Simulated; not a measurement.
# SrHfN2: stiffness from strained cells, part 2 of 4

Aim: the elastic tensor from the stress of slightly strained cells, and the moduli that follow. Runs: cell and atoms relaxed (PAW); reference run (PAW); cell relaxed at 10 GPa (PAW); at 10 GPa (PAW); strain amplitude 0.04 (PAW).

DFT PBEsol.

### 4 Reference run, PAW

Contents of input.yaml:

```yaml
crystal:
  lattice:
    - [1.65985316316, 0.95831667056, 5.86127372218]
    - [-1.65985316316, 0.95831667056, 5.86127372218]
    - [0.0, -1.91663334113, 5.86127372218]
  atoms:
    - { symbol: Sr, position: [0.0, 0.0, 0.0] }
    - { symbol: Hf, position: [0.5, 0.5, 0.5] }
    - { symbol: "N", position: [0.233133654366, 0.233133654366, 0.233133654366] }
    - { symbol: "N", position: [0.766866345634, 0.766866345634, 0.766866345634] }
kpoints:
  mp_grid: { grid: [12, 12, 12] }
scf:
  occupations: { method: fixed }
hamiltonian:
  xc: pbesol
  pseudopotentials: { kind: paw }
elastic:
  mode: relaxed_ion
  stencil: two_point
  amplitude: 0.003
```

Launch:

```console
$ dft run input.yaml --threads 2 --pin off --max-ram 5120MiB --backend cpu --events-out ev --progress --plain --runs-dir out
```

Output:

```text
Engine: dft
Pseudopotentials: kind: paw
Pseudopotential: Sr, paw, valence charge 10, recommended cutoff 420 eV (normal), Sr.paw
Pseudopotential: Hf, paw, valence charge 26, recommended cutoff 420 eV (normal), Hf.paw
Pseudopotential: N, paw, valence charge 5, recommended cutoff 420 eV (normal), N.paw
Functional definition: PBEsol
  exchange = pbesol_x
  correlation = pbesol_c
Crystal: 4 atoms, lattice volume = 55.940 Å³
Basis set: ecut = 420 eV, 1093 PW (Γ), exchange–correlation on 90×90×90 points (8 copies of the dense FFT grid, shifted against one another)
Bands: 28, of which v1, the nominal top of the filled ones, is band 23 counted from 1 (22 counted from 0)
Symmetry: 12 space group operations
Space group: R-3m (ITA 166), of the structure as read, at distance tolerance 3.8e-5 Å
k-points: 189 of 1728
Non-local potential: Sr, projectors of the file, l = 0: 3, l = 1: 2, l = 2: 2
Non-local potential: Hf, projectors of the file, l = 0: 3, l = 1: 2, l = 2: 2, l = 3: 3
Non-local potential: N, projectors of the file, l = 0: 2, l = 1: 2, l = 2: 1
PAW form: soft (Blöchl's): semilocal exchange-correlation on the pseudo side does not see the compensation charge
PAW frozen core: Sr, regenerated for the run's functional, and the local potential with it (the file was generated under x = pbe(κ = 0.804, μ = 0.2195149727645171), c = pbe(β = 0.06672455060314922))
PAW frozen core: Hf, regenerated for the run's functional, and the local potential with it (the file was generated under x = pbe(κ = 0.804, μ = 0.2195149727645171), c = pbe(β = 0.06672455060314922))
PAW frozen core: N, regenerated for the run's functional, and the local potential with it (the file was generated under x = pbe(κ = 0.804, μ = 0.2195149727645171), c = pbe(β = 0.06672455060314922))
PAW one-centre angular grid: Sr, 110 points (default); XC on 64 Gauss nodes
PAW one-centre angular grid: Hf, 590 points (default); XC on 64 Gauss nodes
PAW one-centre angular grid: N, 110 points (default); XC on 64 Gauss nodes
Initial density: superposition of atomic densities (neutral atoms: chi_scale 0, normalization atom), corrected by the library's trained network
Initial wavefunctions: pseudopotential atomic-orbital guess
Functional: x = pbesol(κ = 0.804, μ = 0.12345679012345678), c = pbesol(β = 0.046)
SCF iter   1: F=—  HF=-19853.187556 eV  |F-HF|=—  |Δ(HF+E_count)|=         —  Δρ=1.40e-2  dr2=1.33e-1  ethr=1.77e-3  ⟨swp⟩=5.0  Hψ=21349  notcnv=0  defer=478
preconditioner: auto → Resta (q_TF=auto, 2.641 Å⁻¹)  ε∞=4.9  [insulator: Δε(μ)=0.074 eV  Ē_g=16.358 eV  n_scr=22 (ndim 8)  ℏωp=32.2 eV  f_vac=0.000  ε∞_Penn≈4.9]
SCF iter   2: F=—  HF=-19853.160074 eV  |F-HF|=—  |Δ(HF+E_count)|=   2.75e-2  Δρ=3.16e-3  dr2=5.68e-3  ethr=2.88e-4  ⟨swp⟩=2.2  Hψ=9312  notcnv=0  defer=556
SCF iter   3: F=—  HF=-19853.159057 eV  |F-HF|=—  |Δ(HF+E_count)|=   1.02e-3  Δρ=1.24e-3  dr2=1.13e-3  ethr=1.24e-5  ⟨swp⟩=2.0  Hψ=8327  notcnv=0  defer=559
SCF iter   4: F=—  HF=-19853.158927 eV  |F-HF|=—  |Δ(HF+E_count)|=   1.30e-4  Δρ=4.15e-4  dr2=9.66e-5  ethr=2.45e-6  ⟨swp⟩=2.0  Hψ=7797  notcnv=0  defer=555
SCF iter   5: F=—  HF=-19853.158853 eV  |F-HF|=—  |Δ(HF+E_count)|=   7.36e-5  Δρ=1.69e-4  dr2=1.37e-5  ethr=2.10e-7  ⟨swp⟩=2.0  Hψ=9450  notcnv=0  defer=411
SCF iter   6: F=—  HF=-19853.158855 eV  |F-HF|=—  |Δ(HF+E_count)|=   1.25e-6  Δρ=5.03e-5  dr2=3.44e-6  ethr=2.97e-8  ⟨swp⟩=2.0  Hψ=6273  notcnv=0  defer=233
SCF iter   7: F=—  HF=-19853.158774 eV  |F-HF|=—  |Δ(HF+E_count)|=   8.07e-5  Δρ=1.37e-5  dr2=1.40e-7  ethr=7.48e-9  ⟨swp⟩=2.0  Hψ=6378  notcnv=0  defer=206
SCF iter   8: F=—  HF=-19853.158774 eV  |F-HF|=—  |Δ(HF+E_count)|=   3.19e-8  Δρ=2.58e-6  dr2=3.79e-9  ethr=3.03e-10  ⟨swp⟩=2.0  Hψ=9256  notcnv=0  defer=206
SCF iter   9: F=—  HF=-19853.158774 eV  |F-HF|=—  |Δ(HF+E_count)|=  7.06e-10  Δρ=8.06e-7  dr2=6.20e-10  ethr=8.25e-12  ⟨swp⟩=2.2  Hψ=8473  notcnv=0  defer=206
SCF iter  10: F=—  HF=-19853.158774 eV  |F-HF|=—  |Δ(HF+E_count)|=  1.09e-10  Δρ=2.42e-7  dr2=4.21e-11  ethr=1.35e-12  ⟨swp⟩=2.0  Hψ=6225  notcnv=0  defer=206
SCF iter  11: F=—  HF=-19853.158774 eV  |F-HF|=—  |Δ(HF+E_count)|=  1.09e-11  Δρ=2.85e-8  dr2=3.15e-13  ethr=9.14e-14 (applied; sched 1.00e-12)  ⟨swp⟩=2.0  Hψ=7623  notcnv=0  defer=206
SCF iter  12: F=-19853.158774 eV  HF=-19853.158774 eV  |F-HF|=0.00e0  |Δ(HF+E_count)|=  3.64e-12  Δρ=1.02e-8  dr2=5.81e-14  ethr=1.00e-12  ⟨swp⟩=12.4  Hψ=30741  notcnv=0
SCF 1 converged in 12 iterations: F = -19853.158774 eV  dr2 = 5.81e-14
relax step   1: F+E_penalty+E_count = -19853.15877407 eV  Δ(F+E_penalty+E_count) = +0.000e0 eV  max|allowed force component| = 4.972e-4 eV/Å  Δτ_max = 0.0000 Å  (12 SCF iters, accepted)
Initial density: handed on by an earlier stage of this run
Initial wavefunctions: pseudopotential atomic-orbital guess (no wavefunctions were taken with the density)
iter 1 solved again at ethr=9.85e-7 eV; its pass at ethr=3.10e-3 eV (dr2=4.53e-4 eV) is discarded
SCF iter   1: F=—  HF=-19853.158854 eV  |F-HF|=—  |Δ(HF+E_count)|=         —  Δρ=8.71e-5  dr2=1.34e-5  ethr=9.85e-7  ⟨swp⟩=3.0  Hψ=34961  notcnv=0  defer=560
preconditioner: auto → Resta (q_TF=auto, 2.641 Å⁻¹)  ε∞=4.8  [insulator: Δε(μ)=0.165 eV  Ē_g=16.409 eV  n_scr=22 (ndim 8)  ℏωp=32.2 eV  f_vac=0.000  ε∞_Penn≈4.8]
SCF iter   2: F=—  HF=-19853.158853 eV  |F-HF|=—  |Δ(HF+E_count)|=   1.05e-6  Δρ=3.62e-5  dr2=2.01e-6  ethr=2.91e-8  ⟨swp⟩=2.0  Hψ=7498  notcnv=0  defer=526
SCF iter   3: F=—  HF=-19853.158774 eV  |F-HF|=—  |Δ(HF+E_count)|=   7.93e-5  Δρ=5.15e-6  dr2=1.14e-8  ethr=4.37e-9  ⟨swp⟩=2.7  Hψ=8122  notcnv=0  defer=417
SCF iter   4: F=—  HF=-19853.158774 eV  |F-HF|=—  |Δ(HF+E_count)|=   2.00e-8  Δρ=3.15e-6  dr2=5.58e-9  ethr=2.48e-11  ⟨swp⟩=2.3  Hψ=9753  notcnv=0  defer=417
SCF iter   5: F=—  HF=-19853.158774 eV  |F-HF|=—  |Δ(HF+E_count)|=  7.71e-10  Δρ=1.91e-6  dr2=2.06e-9  ethr=1.21e-11  ⟨swp⟩=2.0  Hψ=9261  notcnv=0  defer=417
SCF iter   6: F=—  HF=-19853.158774 eV  |F-HF|=—  |Δ(HF+E_count)|=  4.11e-10  Δρ=4.29e-7  dr2=6.03e-11  ethr=4.49e-12  ⟨swp⟩=2.0  Hψ=7938  notcnv=0  defer=417
SCF iter   7: F=—  HF=-19853.158774 eV  |F-HF|=—  |Δ(HF+E_count)|=  3.64e-12  Δρ=1.26e-7  dr2=7.77e-12  ethr=1.31e-13 (applied; sched 1.00e-12)  ⟨swp⟩=2.0  Hψ=9424  notcnv=0  defer=417
SCF iter   8: F=—  HF=-19853.158774 eV  |F-HF|=—  |Δ(HF+E_count)|=  7.28e-12  Δρ=2.60e-8  dr2=3.21e-13  ethr=1.69e-14 (applied; sched 1.00e-12)  ⟨swp⟩=2.1  Hψ=9188  notcnv=0  defer=417
SCF iter   9: F=-19853.158774 eV  HF=-19853.158774 eV  |F-HF|=0.00e0  |Δ(HF+E_count)|=  7.28e-12  Δρ=4.34e-9  dr2=1.02e-14  ethr=1.00e-12  ⟨swp⟩=5.0  Hψ=20619  notcnv=0
SCF 2 converged in 9 iterations: F = -19853.158774 eV  dr2 = 1.02e-14
relax step   2: F+E_penalty+E_count = -19853.15877407 eV  Δ(F+E_penalty+E_count) = -1.746e-9 eV  max|allowed force component| = 4.634e-4 eV/Å  Δτ_max = 0.0001 Å  (9 SCF iters, accepted)
Initial wavefunctions: those handed on with the density
iter 1 solved again at ethr=3.84e-12 eV; its pass at ethr=3.10e-3 eV (dr2=1.77e-9 eV) is discarded
SCF iter   1: F=—  HF=-19853.158772 eV  |F-HF|=—  |Δ(HF+E_count)|=         —  Δρ=1.48e-6  dr2=2.58e-9  ethr=3.84e-12  ⟨swp⟩=3.1  Hψ=22305  notcnv=0  defer=280
preconditioner: auto → Resta (q_TF=auto, 2.641 Å⁻¹)  ε∞=4.8  [insulator: Δε(μ)=0.166 eV  Ē_g=16.406 eV  n_scr=22 (ndim 8)  ℏωp=32.2 eV  f_vac=0.000  ε∞_Penn≈4.8]
SCF iter   2: F=—  HF=-19853.158774 eV  |F-HF|=—  |Δ(HF+E_count)|=   2.11e-6  Δρ=6.39e-7  dr2=3.85e-10  ethr=3.84e-12  ⟨swp⟩=2.0  Hψ=8079  notcnv=0  defer=280
SCF iter   3: F=—  HF=-19853.158774 eV  |F-HF|=—  |Δ(HF+E_count)|=  6.18e-11  Δρ=2.94e-7  dr2=5.15e-11  ethr=8.36e-13 (applied; sched 1.00e-12)  ⟨swp⟩=2.0  Hψ=6237  notcnv=0  defer=280
SCF iter   4: F=—  HF=-19853.158774 eV  |F-HF|=—  |Δ(HF+E_count)|=  7.28e-12  Δρ=8.08e-8  dr2=2.37e-12  ethr=1.12e-13 (applied; sched 1.00e-12)  ⟨swp⟩=2.0  Hψ=7671  notcnv=0  defer=280
SCF iter   5: F=—  HF=-19853.158774 eV  |F-HF|=—  |Δ(HF+E_count)|=  7.28e-12  Δρ=3.44e-8  dr2=5.76e-13  ethr=5.16e-15 (applied; sched 1.00e-12)  ⟨swp⟩=2.0  Hψ=9436  notcnv=0  defer=280
SCF iter   6: F=-19853.158774 eV  HF=-19853.158774 eV  |F-HF|=1.46e-11  |Δ(HF+E_count)|=  1.09e-11  Δρ=1.22e-8  dr2=7.74e-14  ethr=1.00e-12  ⟨swp⟩=3.1  Hψ=23299  notcnv=0
SCF 3 converged in 6 iterations: F = -19853.158774 eV  dr2 = 7.74e-14
relax step   3: F+E_penalty+E_count = -19853.15877408 eV  Δ(F+E_penalty+E_count) = -1.155e-8 eV  max|allowed force component| = 6.954e-9 eV/Å  Δτ_max = 0.0000 Å  (6 SCF iters, accepted)
[... 32 lines left out ...]
relax step   1: F+E_penalty+E_count = -19853.15821702 eV  Δ(F+E_penalty+E_count) = +0.000e0 eV  max|allowed force component| = 1.401e-2 eV/Å  Δτ_max = 0.0000 Å  (12 SCF iters, accepted)
[... 25 lines left out ...]
relax step   1: F+E_penalty+E_count = -19853.15856289 eV  Δ(F+E_penalty+E_count) = +0.000e0 eV  max|allowed force component| = 1.778e-2 eV/Å  Δτ_max = 0.0000 Å  (11 SCF iters, accepted)
[... 12 lines left out ...]
relax step   2: F+E_penalty+E_count = -19853.15859497 eV  Δ(F+E_penalty+E_count) = -3.208e-5 eV  max|allowed force component| = 4.317e-4 eV/Å  Δτ_max = 0.0018 Å  (9 SCF iters, accepted)
SCF iter   1: F=—  HF=-19853.158593 eV  |F-HF|=—  |Δ(HF+E_count)|=         —  Δρ=2.13e-6  dr2=3.83e-9  ethr=7.95e-11  ⟨swp⟩=5.0  Hψ=54144  notcnv=0  defer=478
SCF iter   2: F=—  HF=-19853.158595 eV  |F-HF|=—  |Δ(HF+E_count)|=   2.11e-6  Δρ=1.14e-6  dr2=9.39e-10  ethr=8.32e-12  ⟨swp⟩=2.0  Hψ=24164  notcnv=0  defer=478
SCF iter   3: F=—  HF=-19853.158595 eV  |F-HF|=—  |Δ(HF+E_count)|=  2.00e-10  Δρ=6.15e-7  dr2=2.20e-10  ethr=2.04e-12  ⟨swp⟩=2.0  Hψ=19864  notcnv=0  defer=478
SCF iter   4: F=—  HF=-19853.158595 eV  |F-HF|=—  |Δ(HF+E_count)|=  5.46e-11  Δρ=1.19e-7  dr2=7.91e-12  ethr=4.79e-13 (applied; sched 1.00e-12)  ⟨swp⟩=2.0  Hψ=19992  notcnv=0  defer=478
SCF iter   5: F=—  HF=-19853.158595 eV  |F-HF|=—  |Δ(HF+E_count)|=  1.09e-11  Δρ=5.64e-8  dr2=1.42e-12  ethr=1.72e-14 (applied; sched 1.00e-12)  ⟨swp⟩=2.0  Hψ=23780  notcnv=0  defer=478
SCF iter   6: F=—  HF=-19853.158595 eV  |F-HF|=—  |Δ(HF+E_count)|=  3.64e-12  Δρ=1.89e-8  dr2=1.34e-13  ethr=3.08e-15 (applied; sched 1.00e-12)  ⟨swp⟩=2.1  Hψ=23742  notcnv=0  defer=478
SCF iter   7: F=-19853.158595 eV  HF=-19853.158595 eV  |F-HF|=0.00e0  |Δ(HF+E_count)|=  7.28e-12  Δρ=4.67e-9  dr2=8.84e-15  ethr=1.00e-12  ⟨swp⟩=4.1  Hψ=45905  notcnv=0
SCF 28 converged in 7 iterations: F = -19853.158595 eV  dr2 = 8.84e-15
relax step   3: F+E_penalty+E_count = -19853.15859498 eV  Δ(F+E_penalty+E_count) = -1.454e-8 eV  max|allowed force component| = 6.954e-7 eV/Å  Δτ_max = 0.0000 Å  (7 SCF iters, accepted)
iter 1 solved again at ethr=1.00e-12 eV; its pass at ethr=3.10e-3 eV (dr2=1.11e-11 eV) is discarded
SCF iter   1: F=—  HF=-19853.158593 eV  |F-HF|=—  |Δ(HF+E_count)|=         —  Δρ=1.70e-7  dr2=4.03e-12  ethr=1.00e-12  ⟨swp⟩=2.2  Hψ=53598  notcnv=0  defer=476
SCF iter   2: F=—  HF=-19853.158595 eV  |F-HF|=—  |Δ(HF+E_count)|=   2.11e-6  Δρ=1.14e-7  dr2=4.57e-12  ethr=8.75e-15 (applied; sched 1.00e-12)  ⟨swp⟩=3.0  Hψ=33339  notcnv=0  defer=476
SCF iter   3: F=—  HF=-19853.158595 eV  |F-HF|=—  |Δ(HF+E_count)|=  3.64e-12  Δρ=6.36e-8  dr2=7.34e-13  ethr=9.94e-15 (applied; sched 1.00e-12)  ⟨swp⟩=2.0  Hψ=15532  notcnv=0  defer=476
SCF iter   4: F=—  HF=-19853.158595 eV  |F-HF|=—  |Δ(HF+E_count)|=    0.00e0  Δρ=4.28e-8  dr2=2.58e-13  ethr=1.60e-15 (applied; sched 1.00e-12)  ⟨swp⟩=1.1  Hψ=12921  notcnv=0  defer=476
SCF iter   5: F=—  HF=-19853.158595 eV  |F-HF|=—  |Δ(HF+E_count)|=  7.28e-12  Δρ=3.39e-8  dr2=1.61e-13  ethr=5.61e-16 (applied; sched 1.00e-12)  ⟨swp⟩=1.0  Hψ=12852  notcnv=0  defer=476
SCF iter   6: F=-19853.158595 eV  HF=-19853.158595 eV  |F-HF|=1.09e-11  |Δ(HF+E_count)|=    0.00e0  Δρ=5.19e-9  dr2=6.63e-15  ethr=1.00e-12  ⟨swp⟩=3.0  Hψ=54876  notcnv=0
SCF 29 converged in 6 iterations: F = -19853.158595 eV  dr2 = 6.63e-15
SCF converged after 10 iterations
Free energy (F): -19853.158774 eV
Harris-Foulkes:  -19853.158774 eV  (|F-HF|=0.00e0)
Internal energy: -19853.158774 eV  (E = F + TS)
E sigma→0 (E₀):  -19853.158774 eV
Fermi energy:    14.739752 eV
--- Per-component energies (eV) ---
  E_band       = -15.218070
  E_kinetic    = 930.421168
  E_local      = -7476.607318  (includes V_loc(G=0)·N_el)
  E_nonlocal   = -943.042335
  E_hartree    = 3357.676788
  E_xc         = -590.987743
  E_vxc        = -583.004076  (∫ρ·V_xc dr)
  E_paw        = -9695.591842  (= ΣΔE_a)
  E_vpaw       = 1341.660744  (= ΣTr[D̂ρ^β])
  E_aug_tail   = 0.000179  (compensation charges beyond the density's cutoff)
  E_ewald      = -5436.469308
  E_core_change = 1.441637  (= ΣΔE_core)
  E_smearing   = -0.000000  (= −TS)
  E_closure    = -0.000000  (closes the sum)
  Σ components = -19853.158774   (vs F -19853.158774, Δ=0.00e0)
--- Forces (eV/Å), atoms counted from 1 ---
  atom   1  Sr    -0.00000000     0.00000000    -0.00000000
  atom   2  Hf     0.00000000     0.00000000     0.00000000
  atom   3  N      0.00000000     0.00000000     0.00000001
  atom   4  N      0.00000000    -0.00000000    -0.00000001
  max |Σ_I F_I| component: 1.16e-18 eV/Å
--- Stress (GPa, compression-positive) ---
        0.017477      -0.000000       0.000000
        0.000000       0.017477       0.000000
        0.000000       0.000000      -0.007769
  P = ⅓ Tr σ = 0.0091 GPa (0.091 kbar)
--- Band table (eV; the first three rows and the last of 189) ---
  k-point 0: bands = ["-46.2646", "-18.9780", "-15.1128", "-14.7479", "-14.7479", "-1.6174", "-0.4258", "-0.4258", "0.8455", "3.1355", "3.8005", "3.8203", "3.8203", "3.8381", "3.8381", "3.8896", "4.3171", "10.1029", "11.7379", "11.7379", "14.5491", "14.7398", "14.7398", "17.0984", "17.7639", "17.7639", "18.4316", "20.2218"]
  k-point 1: bands = ["-46.2630", "-18.9627", "-15.1055", "-14.7837", "-14.7554", "-1.5840", "-0.6045", "-0.4516", "1.0176", "3.0915", "3.8021", "3.8223", "3.8227", "3.8358", "3.8377", "3.8860", "4.2560", "10.2770", "11.7748", "11.8094", "14.1510", "14.4464", "14.5540", "17.2651", "17.7707", "18.0452", "18.7588", "19.9287"]
  k-point 2: bands = ["-46.2585", "-18.9206", "-15.0858", "-14.8801", "-14.7758", "-1.4860", "-1.0067", "-0.5211", "1.4032", "2.9632", "3.8063", "3.8279", "3.8298", "3.8327", "3.8364", "3.8766", "4.1283", "10.6910", "11.8204", "11.9961", "13.0770", "14.1668", "14.2201", "17.2364", "18.1627", "18.6903", "19.1203", "19.6442"]
  k-point 188: bands = ["-46.2646", "-18.9819", "-15.1019", "-14.7479", "-14.7479", "-1.9125", "-0.4264", "-0.4264", "2.0063", "2.3936", "3.8003", "3.8194", "3.8194", "3.8378", "3.8378", "3.8896", "4.0172", "11.2194", "11.9159", "11.9159", "12.7323", "14.2547", "14.2547", "17.7857", "18.1512", "18.1512", "18.2939", "20.4124"]
--- Elastic constants: 3 strain directions × 2 members + reference (group order 12) ---
  dense FFT box of the reference and of every strained cell: 45×45×45
  strains applied: 11, 33, 23; error gains: componentwise 1.00 (the most a stress slope's error grows in a printed constant), spectral 1.41 (1 for all six strains in a standard setting)
  reference relaxed by the batch: 3 steps; max|allowed force component| 4.97e-4 eV/Å at the deck's positions, 6.95e-9 at the last accepted step, 7.42e-9 by the solve of record
  largest displacement 2.7e-5 Å; the constants are those of the deck's cell at these positions:
  atoms:
    - { symbol: Sr, position: [1.9268461370984754e-22, 1.9268461370984526e-22, 1.9268461370974565e-22] }
    - { symbol: Hf, position: [0.5000000000000001, 0.5000000000000001, 0.5] }
    - { symbol: N, position: [0.23313517355612545, 0.23313517355612545, 0.23313517355612548] }
    - { symbol: N, position: [0.7668648264438747, 0.7668648264438747, 0.7668648264438745] }
  C = ∂σ_k/∂η_j (tension-positive GPa; Voigt order 11 22 33 23 13 12):
       336.661     80.323     77.012     15.578      0.000      0.000
        80.323    336.661     77.012    -15.578      0.000      0.000
        76.961     76.961    362.643     -0.000      0.000      0.000
        15.578    -15.578     -0.000    111.868      0.000      0.000
        -0.000      0.000      0.000      0.000    111.868     15.578
        -0.000      0.000     -0.000     -0.000     15.578    128.169
  reference stress σ⁰ (GPa):     -0.017     -0.017      0.008     -0.000     -0.000      0.000
  C* (energy form; C + prestress term) asymmetry max|C*_kj − C*_jk| = 2.557e-2 GPa — a small one proves nothing (zero by symmetry where the batch's group is 432, −43m or m−3m); a large one is finite-difference/SCF noise where every solve meets its electron count
  moduli (Voigt/Reuss/Hill, GPa): K = 167.17/167.04/167.10   G = 123.83/121.19/122.51   E = 295.35   ν = 0.205
  mechanically stable: yes (min eigenvalue of sym C = 102.44 GPa)
  strain η (Voigt 11):  stress-route row diagonal C_11 = 336.66 GPa, energy-path curvature d²(F+E_count+ΔE)/dδ²/Ω₀ = 336.66 GPa
         δ    σ_11 (GPa)             F (eV)   n_scf  n_hpsi   n_pw
    -3.000e-3      -1.0367      -19853.1582278       5  176012   1120   relax 4 steps, max|allowed force component| 2.09e-8 eV/Å
     3.000e-3       0.9832      -19853.1582621       6  183859   1128   relax 3 steps, max|allowed force component| 1.48e-6 eV/Å
  strain η (Voigt 33):  stress-route row diagonal C_33 = 362.64 GPa, energy-path curvature d²(F+E_count+ΔE)/dδ²/Ω₀ = 362.67 GPa
         δ    σ_33 (GPa)             F (eV)   n_scf  n_hpsi   n_pw
    -3.000e-3      -1.0854      -19853.1582140       5   68622   1121   relax 3 steps, max|allowed force component| 6.11e-8 eV/Å
     3.000e-3       1.0905      -19853.1581915       6   77472   1124   relax 3 steps, max|allowed force component| 7.18e-9 eV/Å
  strain η (Voigt 23):  stress-route row diagonal C_44 = 111.87 GPa, energy-path curvature d²(F+E_count+ΔE)/dδ²/Ω₀ = 111.88 GPa
         δ    σ_23 (GPa)             F (eV)   n_scf  n_hpsi   n_pw
    -3.000e-3      -0.3341      -19853.1585897       6  185707   1121   relax 3 steps, max|allowed force component| 1.95e-5 eV/Å
     3.000e-3       0.3371      -19853.1585950       6  194324   1122   relax 3 steps, max|allowed force component| 6.95e-7 eV/Å
```

Run time: 6.6 min. Hardware: 2 threads of Arm Neoverse V1, shared host; peak memory 0.92 GiB.

C in GPa (Voigt order xx, yy, zz, yz, xz, xy):

```
336.7  80.3  77.0  15.6   0.0   0.0
 80.3 336.7  77.0 -15.6   0.0   0.0
 77.0  77.0 362.6   0.0   0.0   0.0
 15.6 -15.6   0.0 111.9   0.0   0.0
  0.0   0.0   0.0   0.0 111.9  15.6
  0.0   0.0   0.0   0.0  15.6 128.2
```

### 5 Cell relaxed at 10 GPa, PAW

input.yaml: that of step 4 with these lines changed.

```diff
@@ -17,5 +17,8 @@
   pseudopotentials: { kind: paw }
-elastic:
-  mode: relaxed_ion
-  stencil: two_point
-  amplitude: 0.003
+relax:
+  f_tol: 0.002
+  max_steps: 80
+  cell: { p_target: 10 }
+output:
+  forces: true
+  stress: true
```

Launch:

```console
$ dft run input.yaml --threads 2 --pin off --max-ram 5120MiB --backend cpu --events-out ev --progress --plain --runs-dir out
```

Output, shortened:

```text
[...]
[... 5 set-up lines as earlier in the session ...]
[...]
Crystal: 4 atoms, lattice volume = 55.940 Å³
[...]
relax step   4: F+E_penalty+E_count = -19853.06950426 eV  Δ(F+E_penalty+E_count) = +2.917e-2 eV  max|allowed force component| = 5.789e-2 eV/Å  Δτ_max = 0.0023 Å  P = +10.603 GPa  Ω = 52.967 Å³  energy of the carried Pulay correction = +7.449e-3 eV  (6 SCF iters, dr2 threshold 4.00e-7 eV, [...]
SCF iter   1: F=—  HF=-19853.079419 eV  |F-HF|=—  |Δ(HF+E_count)|=         —  Δρ=7.97e-4  dr2=4.88e-4  ethr=1.47e-6  ⟨swp⟩=2.9  Hψ=26361  notcnv=0  defer=371
[...]
```

(Part 2 of 4 ends here.)
